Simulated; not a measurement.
# Tl3Co: a trial structure relaxed, part 2 of 2

Aim: relax a trial structure of Tl3Co and see where it ends.

DFT PBE, scalar-relativistic, plane waves, PAW. The steps go on from the part before.

## Step 4: Relaxation on the finer mesh

The end of the coarse run is made exact in the group found at a tolerance of 0.06 Å and reduced to its primitive cell.

Input file input.yaml:

```yaml
crystal:
  lattice:
    - [0.0, 3.7200754925, 3.7200754925]
    - [3.7200754925, 0.0, 3.7200754925]
    - [3.7200754925, 3.7200754925, 0.0]
  atoms:
    - { symbol: Tl, position: [0.75, 0.75, 0.75] }
    - { symbol: Tl, position: [0.5, 0.5, 0.5] }
    - { symbol: Tl, position: [0.25, 0.25, 0.25] }
    - { symbol: Co, position: [0.0, 0.0, 0.0], spin: 2.04 }
basis:
  ecutwfc: 420
kpoints:
  mp_grid: { grid: [12, 12, 12] }
hamiltonian:
  xc: pbe
scf:
  occupations: { method: gaussian, width: 0.1 }
output:
  forces: true
  stress: true
  eigenvalues: true
  populations: true
magnetization:
  spin_polarized: true
relax:
  adjacent_minimum: "off"
  f_tol: 0.01
  max_steps: 80
  cell: { stress_tol: 0.05 }
```

Command:

```bash
$ dft run input.yaml --threads 1 --pin off --max-ram 2560MiB --backend cpu --events-out ev --progress --plain --runs-dir out
```

The log of the run:

```text
Warning: RAYON_NUM_THREADS=1 ignored (pool sized by the plan → 1); use --threads N
Engine: dft, x86_64-unknown-linux-gnu
Pseudopotentials: kind: paw
Pseudopotential: Tl, paw, valence charge 13, recommended cutoff 420 eV (normal), Tl.paw
Pseudopotential: Co, paw, valence charge 17, recommended cutoff 420 eV (normal), Co.paw
Functional definition: PBE
  parameter kappa = 0.804
  parameter beta = 0.06672455060314922
  exchange = pbe_x(kappa = kappa, mu = beta*pi^2/3)
  correlation = pbe_c(beta = beta)
Crystal: 4 atoms, lattice volume = 102.964 Å³
Basis set: ecut = 420 eV, 1989 PW (Γ), exchange–correlation on 72×72×72 points (8 copies of the dense FFT grid, shifted against one another)
Bands: 35, of which v1, the nominal top of the filled ones, is band 28 counted from 1 (27 counted from 0)
Symmetry: 48 space group operations
Space group: Fm-3m (ITA 225), of the structure as read, at distance tolerance 4.7e-5 Å
Magnetic group: BNS 225.116 (UNI 1618), of the structure as read, at distance tolerance 4.7e-5 Å
k-points: 72 of 1728
Non-local potential: Tl, projectors of the file, l = 0: 2, l = 1: 2, l = 2: 2, l = 3: 1
Non-local potential: Co, projectors of the file, l = 0: 3, l = 1: 2, l = 2: 3, l = 3: 1
PAW form: soft (Blöchl's): semilocal exchange-correlation on the pseudo side does not see the compensation charge
PAW one-centre angular grid: Tl, 590 points (default); XC on 64 Gauss nodes
PAW one-centre angular grid: Co, 590 points (default); XC on 64 Gauss nodes
Initial density: superposition of atomic densities (chi_scale 0.1, normalization cell)
Starting moments: Σ|m| = 2.04 μB on 1 of 4 sites
Initial wavefunctions: pseudopotential atomic-orbital guess
Functional: x = pbe(κ = 0.804, μ = 0.2195149727645171), c = pbe(β = 0.06672455060314922)
SCF iter   1: F=—  HF=-39454.908722 eV  |F-HF|=—  |Δ(HF+E_count)|=         —  Δρ=2.44e-2 (↑2.44e-2 ↓2.25e-2)  dr2=2.57e0  dr2_m=4.18e-3  M=1.790 μB ∫|m|=2.073 μB  β_m=0.30  ethr=3.10e-3  ⟨swp⟩=6.2  Hψ=19264  notcnv=0
Mixer restart at iter 1: flushing history
preconditioner: auto → Kerker (q_TF=auto, 2.465 Å⁻¹)  [metal: Δε(μ)=0.007 eV  Ē_g=10.742 eV  σ=0.100 eV  W_gap=0.04  n_scr=26 (ndim 8)  ℏωp=25.4 eV  f_vac=0.000  D(μ)=9.60/eV (n_scr^D=112)]
spin=Collinear: Kerker preconditioning applied to the charge; magnetization (m = ρ↑ − ρ↓) channel mixes plain (no charge-response kernel on spin).
SCF iter   2: F=—  HF=-39455.658466 eV  |F-HF|=—  |Δ(HF+E_count)|=   7.50e-1  Δρ=9.83e-3 (↑8.13e-3 ↓9.83e-3)  dr2=7.51e-1  dr2_m=1.81e-3  M=1.758 μB ∫|m|=2.080 μB  β_m=0.39  ethr=3.10e-3  ⟨swp⟩=2.0  Hψ=7838  notcnv=0  defer=195
SCF iter   3: F=—  HF=-39455.951119 eV  |F-HF|=—  |Δ(HF+E_count)|=   2.93e-1  Δρ=1.06e-2 (↑4.76e-3 ↓1.06e-2)  dr2=4.92e-1  dr2_m=1.54e-2  M=1.648 μB ∫|m|=2.018 μB  β_m=0.39  ethr=1.34e-3  ⟨swp⟩=2.0  Hψ=6888  notcnv=0  defer=199
SCF iter   4: F=—  HF=-39456.049367 eV  |F-HF|=—  |Δ(HF+E_count)|=   9.82e-2  Δρ=8.01e-3 (↑8.01e-3 ↓3.56e-3)  dr2=6.75e-2  dr2_m=1.70e-2  M=1.529 μB ∫|m|=1.960 μB  β_m=0.71  ethr=8.78e-4  ⟨swp⟩=3.0  Hψ=7123  notcnv=0  defer=199
SCF iter   5: F=—  HF=-39456.118003 eV  |F-HF|=—  |Δ(HF+E_count)|=         —  Δρ=1.33e-2 (↑2.16e-3 ↓1.33e-2)  dr2=3.14e-2  dr2_m=4.51e-2  M=1.518 μB ∫|m|=1.907 μB  β_m=1.00  ethr=1.21e-4  ⟨swp⟩=2.0  Hψ=10993  notcnv=0  defer=206
Mixer restart at iter 5: flushing history
SCF iter   6: F=—  HF=-39456.062181 eV  |F-HF|=—  |Δ(HF+E_count)|=   5.58e-2  Δρ=3.36e-3 (↑2.45e-3 ↓3.36e-3)  dr2=3.18e-3  dr2_m=6.51e-3  M=1.590 μB ∫|m|=1.948 μB  β_m=0.71  ethr=8.93e-5  ⟨swp⟩=2.0  Hψ=9750  notcnv=0  defer=209
SCF iter   7: F=—  HF=-39456.064541 eV  |F-HF|=—  |Δ(HF+E_count)|=   2.36e-3  Δρ=3.44e-3 (↑9.84e-4 ↓3.44e-3)  dr2=7.48e-3  dr2_m=4.23e-3  M=1.626 μB ∫|m|=1.972 μB  β_m=0.86  ethr=5.68e-6  ⟨swp⟩=2.0  Hψ=8289  notcnv=0  defer=205
SCF iter   8: F=—  HF=-39456.067366 eV  |F-HF|=—  |Δ(HF+E_count)|=   2.82e-3  Δρ=2.33e-3 (↑2.33e-3 ↓1.30e-3)  dr2=4.66e-3  dr2_m=6.07e-4  M=1.635 μB ∫|m|=1.973 μB  β_m=0.78  ethr=5.68e-6  ⟨swp⟩=2.0  Hψ=9413  notcnv=0  defer=205
SCF iter   9: F=—  HF=-39456.066043 eV  |F-HF|=—  |Δ(HF+E_count)|=   1.32e-3  Δρ=1.40e-3 (↑3.97e-4 ↓1.40e-3)  dr2=1.96e-3  dr2_m=2.68e-4  M=1.660 μB ∫|m|=1.987 μB  β_m=0.93  ethr=5.68e-6  ⟨swp⟩=2.0  Hψ=9487  notcnv=0  defer=202
SCF iter  10: F=—  HF=-39456.066437 eV  |F-HF|=—  |Δ(HF+E_count)|=   3.94e-4  Δρ=1.83e-4 (↑1.47e-4 ↓1.83e-4)  dr2=3.05e-5  dr2_m=8.87e-6  M=1.648 μB ∫|m|=1.979 μB  β_m=0.96  ethr=3.51e-6  ⟨swp⟩=2.0  Hψ=5897  notcnv=0  defer=202
SCF iter  11: F=—  HF=-39456.066455 eV  |F-HF|=—  |Δ(HF+E_count)|=   1.77e-5  Δρ=5.74e-5 (↑4.51e-5 ↓5.74e-5)  dr2=6.25e-6  dr2_m=1.21e-7  M=1.653 μB ∫|m|=1.982 μB  β_m=0.97  ethr=5.45e-8  ⟨swp⟩=2.0  Hψ=9775  notcnv=0  defer=197
SCF iter  12: F=—  HF=-39456.066455 eV  |F-HF|=—  |Δ(HF+E_count)|=   4.63e-8  Δρ=1.93e-5 (↑1.93e-5 ↓1.79e-5)  dr2=1.09e-6  dr2_m=3.20e-9  M=1.653 μB ∫|m|=1.982 μB  β_m=0.99  ethr=1.12e-8  ⟨swp⟩=1.3  Hψ=5089  notcnv=0  defer=197
SCF iter  13: F=—  HF=-39456.066455 eV  |F-HF|=—  |Δ(HF+E_count)|=   1.18e-7  Δρ=3.76e-6 (↑1.23e-6 ↓3.76e-6)  dr2=1.17e-8  dr2_m=3.98e-9  M=1.653 μB ∫|m|=1.982 μB  β_m=0.90  ethr=1.94e-9  ⟨swp⟩=1.5  Hψ=5280  notcnv=0  defer=197
SCF iter  14: F=-39456.066455 eV  HF=-39456.066455 eV  |F-HF|=2.14e-8  |Δ(HF+E_count)|=  1.53e-10  Δρ=4.81e-6 (↑6.76e-7 ↓4.81e-6)  dr2=2.63e-8  dr2_m=4.37e-9  M=1.652 μB ∫|m|=1.982 μB  ethr=2.09e-11  ⟨swp⟩=7.0  Hψ=20964  notcnv=0
SCF 1 converged in 14 iterations: F = -39456.066455 eV  dr2 = 2.63e-8
relax step   1: F+E_penalty+E_count = -39456.06645484 eV  Δ(F+E_penalty+E_count) = +0.000e0 eV  max|allowed force component| = 2.313e-17 eV/Å  Δτ_max = 0.0000 Å  P = -0.680 GPa  Ω = 102.964 Å³  (14 SCF iters, dr2 threshold 1.00e-7 eV, accepted)
[... 18 lines left out ...]
relax step   2: F+E_penalty+E_count = -39456.07148687 eV  Δ(F+E_penalty+E_count) = -5.032e-3 eV  max|allowed force component| = 1.573e-16 eV/Å  Δτ_max = 0.0000 Å  P = -0.127 GPa  Ω = 101.236 Å³  energy of the carried Pulay correction = +6.274e-4 eV  (9 SCF iters, dr2 threshold 4.00e-7 eV, accepted)
[... 14 lines left out ...]
relax step   3: F+E_penalty+E_count = -39456.07177725 eV  Δ(F+E_penalty+E_count) = -2.904e-4 eV  max|allowed force component| = 8.327e-17 eV/Å  Δτ_max = 0.0000 Å  P = +0.006 GPa  Ω = 100.847 Å³  energy of the carried Pulay correction = +7.699e-4 eV  (9 SCF iters, dr2 threshold 4.03e-8 eV, accepted)
[... 14 lines left out ...]
relax step   4: F+E_penalty+E_count = -39456.07101628 eV  Δ(F+E_penalty+E_count) = +7.610e-4 eV  max|allowed force component| = 4.163e-17 eV/Å  Δτ_max = 0.0000 Å  P = +0.005 GPa  Ω = 100.847 Å³  stress off target by 5.32e-3 GPa  SCF on the basis re-selected at this cell (its energy is not comparable with the rows above)  (9 SCF iters)
basis re-selected at this cell: Δ(F+E_penalty+E_count) = +7.610e-4 eV, ΔP = -0.000 GPa vs the last step (what re-selecting the basis moved, of the pressure what is left beyond the Pulay correction that the steps carried, after the strain that the cell walked since its last selection, with what the two solves' SCF thresholds leave and, on support functions, any second-order correction that the steps lacked; it is no measure of the basis error at this ecutwfc). This SCF's stress stands 5.32e-3 GPa from its target on what of the cell is left free (relax.cell.stress_tol is 5.00e-2 GPa) and its largest allowed force component is 4.16e-17 eV/Å (relax.f_tol is 1.00e-2 eV/Å): within both
SCF converged after 9 iterations
Magnetization: 1.6159 μB (28.8080 up, 27.1920 down)
Absolute magnetization: 1.9381 μB (∫|ρ↑−ρ↓|, with the PAW one-centre terms)
Spin contamination: 0.1812 ħ² per cell (⟨S²⟩ above its minimum at these occupations)
Per-site moments (μB) at R_I (Å): [(-0.01690623093757121, 1.3197718442997335), (-0.024334115774535914, 1.3197718442997335), (-0.01690623093757134, 1.3197718442997335), (1.7656745550471604, 1.3197718442997335)]
Free energy (F): -39456.071016 eV
Harris-Foulkes:  -39456.071016 eV  (|F-HF|=1.46e-11)
Internal energy: -39456.043392 eV  (E = F + TS)
E sigma→0 (E₀):  -39456.057204 eV
Entropy (-TS):   -0.027624 eV (-6.906 meV/atom)
Fermi energy:    10.742785 eV
--- Per-component energies (eV) ---
  E_band       = -329.742018
  E_kinetic    = 1450.438562
  E_local      = -6466.086957  (includes V_loc(G=0)·N_el)
  E_nonlocal   = 1419.205909
  E_hartree    = 2607.712192
  E_xc         = -846.575823
  E_vxc        = -625.513964  (∫ρ·V_xc dr)
  E_paw        = -32017.257489  (= ΣΔE_a)
  E_vpaw       = -1323.209801  (= ΣTr[D̂ρ^β])
  E_aug_tail   = 0.000164  (compensation charges beyond the density's cutoff)
  E_ewald      = -5603.479950
  E_smearing   = -0.027624  (= −TS)
  E_closure    = -0.000000  (closes the sum)
  Σ components = -39456.071016   (vs F -39456.071016, Δ=0.00e0)
--- Forces (eV/Å), atoms counted from 1 ---
  atom   1  Tl    -0.00000000    -0.00000000    -0.00000000
  atom   2  Tl     0.00000000    -0.00000000    -0.00000000
  atom   3  Tl     0.00000000     0.00000000     0.00000000
  atom   4  Co    -0.00000000     0.00000000    -0.00000000
  max |Σ_I F_I| component: 1.85e-17 eV/Å
--- Stress (GPa, compression-positive) ---
        0.005323      -0.000000       0.000000
        0.000000       0.005323      -0.000000
        0.000000      -0.000000       0.005323
  P = ⅓ Tr σ = 0.0053 GPa (0.053 kbar)
--- Band table (eV; the first three rows and the last of 144) ---
  k-point 0 ↑: bands = ["-84.5968", "-47.9172", "-47.9172", "-47.9172", "-1.1150", "-1.1150", "-1.0312", "-1.0312", "-1.0312", "-0.7987", "-0.7987", "-0.7987", "-0.4773", "-0.4773", "-0.3730", "-0.3730", "-0.3461", "-0.3461", "-0.3461", "0.8309", "7.1438", "8.4915", "8.4915", "8.4915", "8.5494", "9.2983", "9.2983", "12.1890", "12.1890", "12.1890", "12.2962", "12.2962", "12.2962", "13.5546", "13.5993"]
[... 3 lines left out ...]
--- Relaxed structure (3 steps of the walk, 3 accepted, 1 SCFs on fresh bases) ---
  F+E_penalty+E_count = -39456.07101628 eV   max|allowed force component| = 4.163e-17 eV/Å   (the final SCF, on the basis selected at the relaxed cell)
  cell:  # Å, volume = 100.8470 Å³
    - [5.6049092361851485e-34, 3.6944030524864964, 3.6944030524864964]
    - [3.6944030524864964, -1.0190744065791179e-34, 3.6944030524864964]
    - [3.6944030524864964, 3.6944030524864964, 4.585834829606031e-34]
  atoms:
    - { symbol: Tl, position: [0.75, 0.75, 0.75] }
    - { symbol: Tl, position: [0.5, 0.5, 0.5] }
    - { symbol: Tl, position: [0.25, 0.25, 0.25] }
    - { symbol: Co, position: [-3.760494430414003e-34, 2.5498019508901972e-34, 3.248848777875824e-34] }
--- Löwdin populations: 4 sites ---
  site symbol       q [e]    m [muB]
     0     Tl     13.1940    -0.0438
     1     Tl     13.0465    -0.0412
     2     Tl     13.1940    -0.0438
     3     Co     16.4152     1.7561
  spilling = 0.002682 (of n_electrons = 56.000000)
```

Wall time 4.4 min (1 thread of Intel Xeon at 2.50GHz (Skylake/Cascade Lake), shared host); peak memory 0.68 GiB.

Step by step:

```csv
step,E - E(step 1) (eV/cell),largest force component (eV/Å),pressure (GPa),volume (Å³)
1,0.0000,0.0000,-0.68,102.96
2,-0.0050,0.0000,-0.13,101.24
3,-0.0053,0.0000,0.01,100.85
4,-0.0046,0.0000,0.01,100.85
```

Step 1 is the start. Step 4 repeats the geometry before it on a plane-wave basis chosen anew for that cell, so its energy need not be comparable with the rows above.

Lengths and angles in the start's conventional setting:

|  | before | after | change |
| --- | --- | --- | --- |
| a (Å) | 7.440 | 7.389 | -0.7 % |
| b (Å) | 7.440 | 7.389 | -0.7 % |
| c (Å) | 7.440 | 7.389 | -0.7 % |
| volume (Å³/atom) | 25.74 | 25.21 | -2.1 % |
| shortest distance (Å) | 3.222 | 3.199 | -0.7 % |
| space group (0.01 Å) | Fm-3m | Fm-3m | same |

The run keeps the 48 symmetry operations of the start, so it could not have lowered the symmetry.

Per atom:

```tsv
atom	moment in the atom's sphere (μB)	Löwdin electrons
Tl1	-0.02	13.19
Tl2	-0.02	13.05
Tl3	-0.02	13.19
Co4	1.77	16.42
```

The Löwdin counts miss 0.15 of the 56 electrons, which the atomic orbitals do not span, so they are no charges.

## Step 5: Summary of results

The summary covers parts 1 to 2. Changes of volume or cell count from the first structure of part 1.

| quantity | value |
| --- | --- |
| symmetry at the end (tolerance 0.05 Å) | space group Fm-3m (No. 225) |
| conventional cell | a = 7.389 Å, b = 7.389 Å, c = 7.389 Å, α = 90.00°, β = 90.00°, γ = 90.00° |
| volume | 25.21 Å³/atom |
| energy over the elements | +0.64 eV/atom |
| gap on the mesh | none (metal) |
| total moment | 1.62 μB/cell |

In words: The space group Fm-3m (No. 225) is kept, and the volume per atom shrinks by 25.1 % from the first guess. With a positive formation energy it can't be a ground state. No finished test with a distortion of lower symmetry is shown, so the end may be a saddle point. The runs treat Tl without spin-orbit coupling. Other magnetic orders were not searched.
